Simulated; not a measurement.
Crystal: BIr.

```xyz
2
Lattice="3.0421 0.0000 0.0000 -1.5211 2.6345 0.0000 0.0000 0.0000 2.7030" Properties=species:S:1:pos:R:3 pbc="T T T"
Ir    1.5211    0.8782    0.0000
B     0.0000    0.0000    1.3515
```

The cell comes from a database or a generator and needn't be the stable form of this composition.

- Program: an electronic-structure code
- Task: relaxation of cell and atoms
- Functional: HSE03
- Potentials or basis: built-in PAW
- Cutoff: 420 eV (not typed: the program's choice for these potentials)
- k mesh: 5 × 5 × 5
- Occupations: fermi-dirac, width 0.05 eV
- Spin: no spin polarisation

At the start: volume 10.83 Å³/atom.

Problem. Where does the relaxation end?

Solution. It ends after 6 steps and the volume is 10.60 Å³/atom (-2.1 %); space group P-6m2 (No. 187, to 0.05 Å).

The path:
```
step  energy change (eV)  largest force (eV/Å)  volume (Å³)
   1              0.0000                0.0000        21.66
   2             -0.0087                0.0000        21.03
   3             -0.0100                0.0000        21.21
   4             -0.0101                0.0000        21.21
   5             -0.0101                0.0000        21.21
   6             -0.0098                0.0000        21.21
```

Final structure:
```
CELL_PARAMETERS angstrom
3.01806 0.00000 0.00000
-1.50903 2.61372 0.00000
0.00000 0.00000 2.68845
ATOMIC_POSITIONS crystal
Ir 0.66667 0.33333 0.00000
B 0.00000 0.00000 0.50000
```

Caveat: the k mesh is coarse (spacing up to 0.48 Å⁻¹), so the values aren't converged, least of all with exact exchange; the plane-wave basis is chosen anew once the cell has moved, so the energies of steps on either side of that aren't comparable; the PAW data sets come from PBE, with cores solved anew for the run's functional, which leaves a small shift of forces and pressure.

The HSE03 cell relaxation behind this (2 atoms in its input) needed 33 s (wall time) on one NVIDIA H100 GPU, with 2 threads of AMD EPYC 7R13 (Zen 3). The host was shared, so the time is rough. The program was a development build.
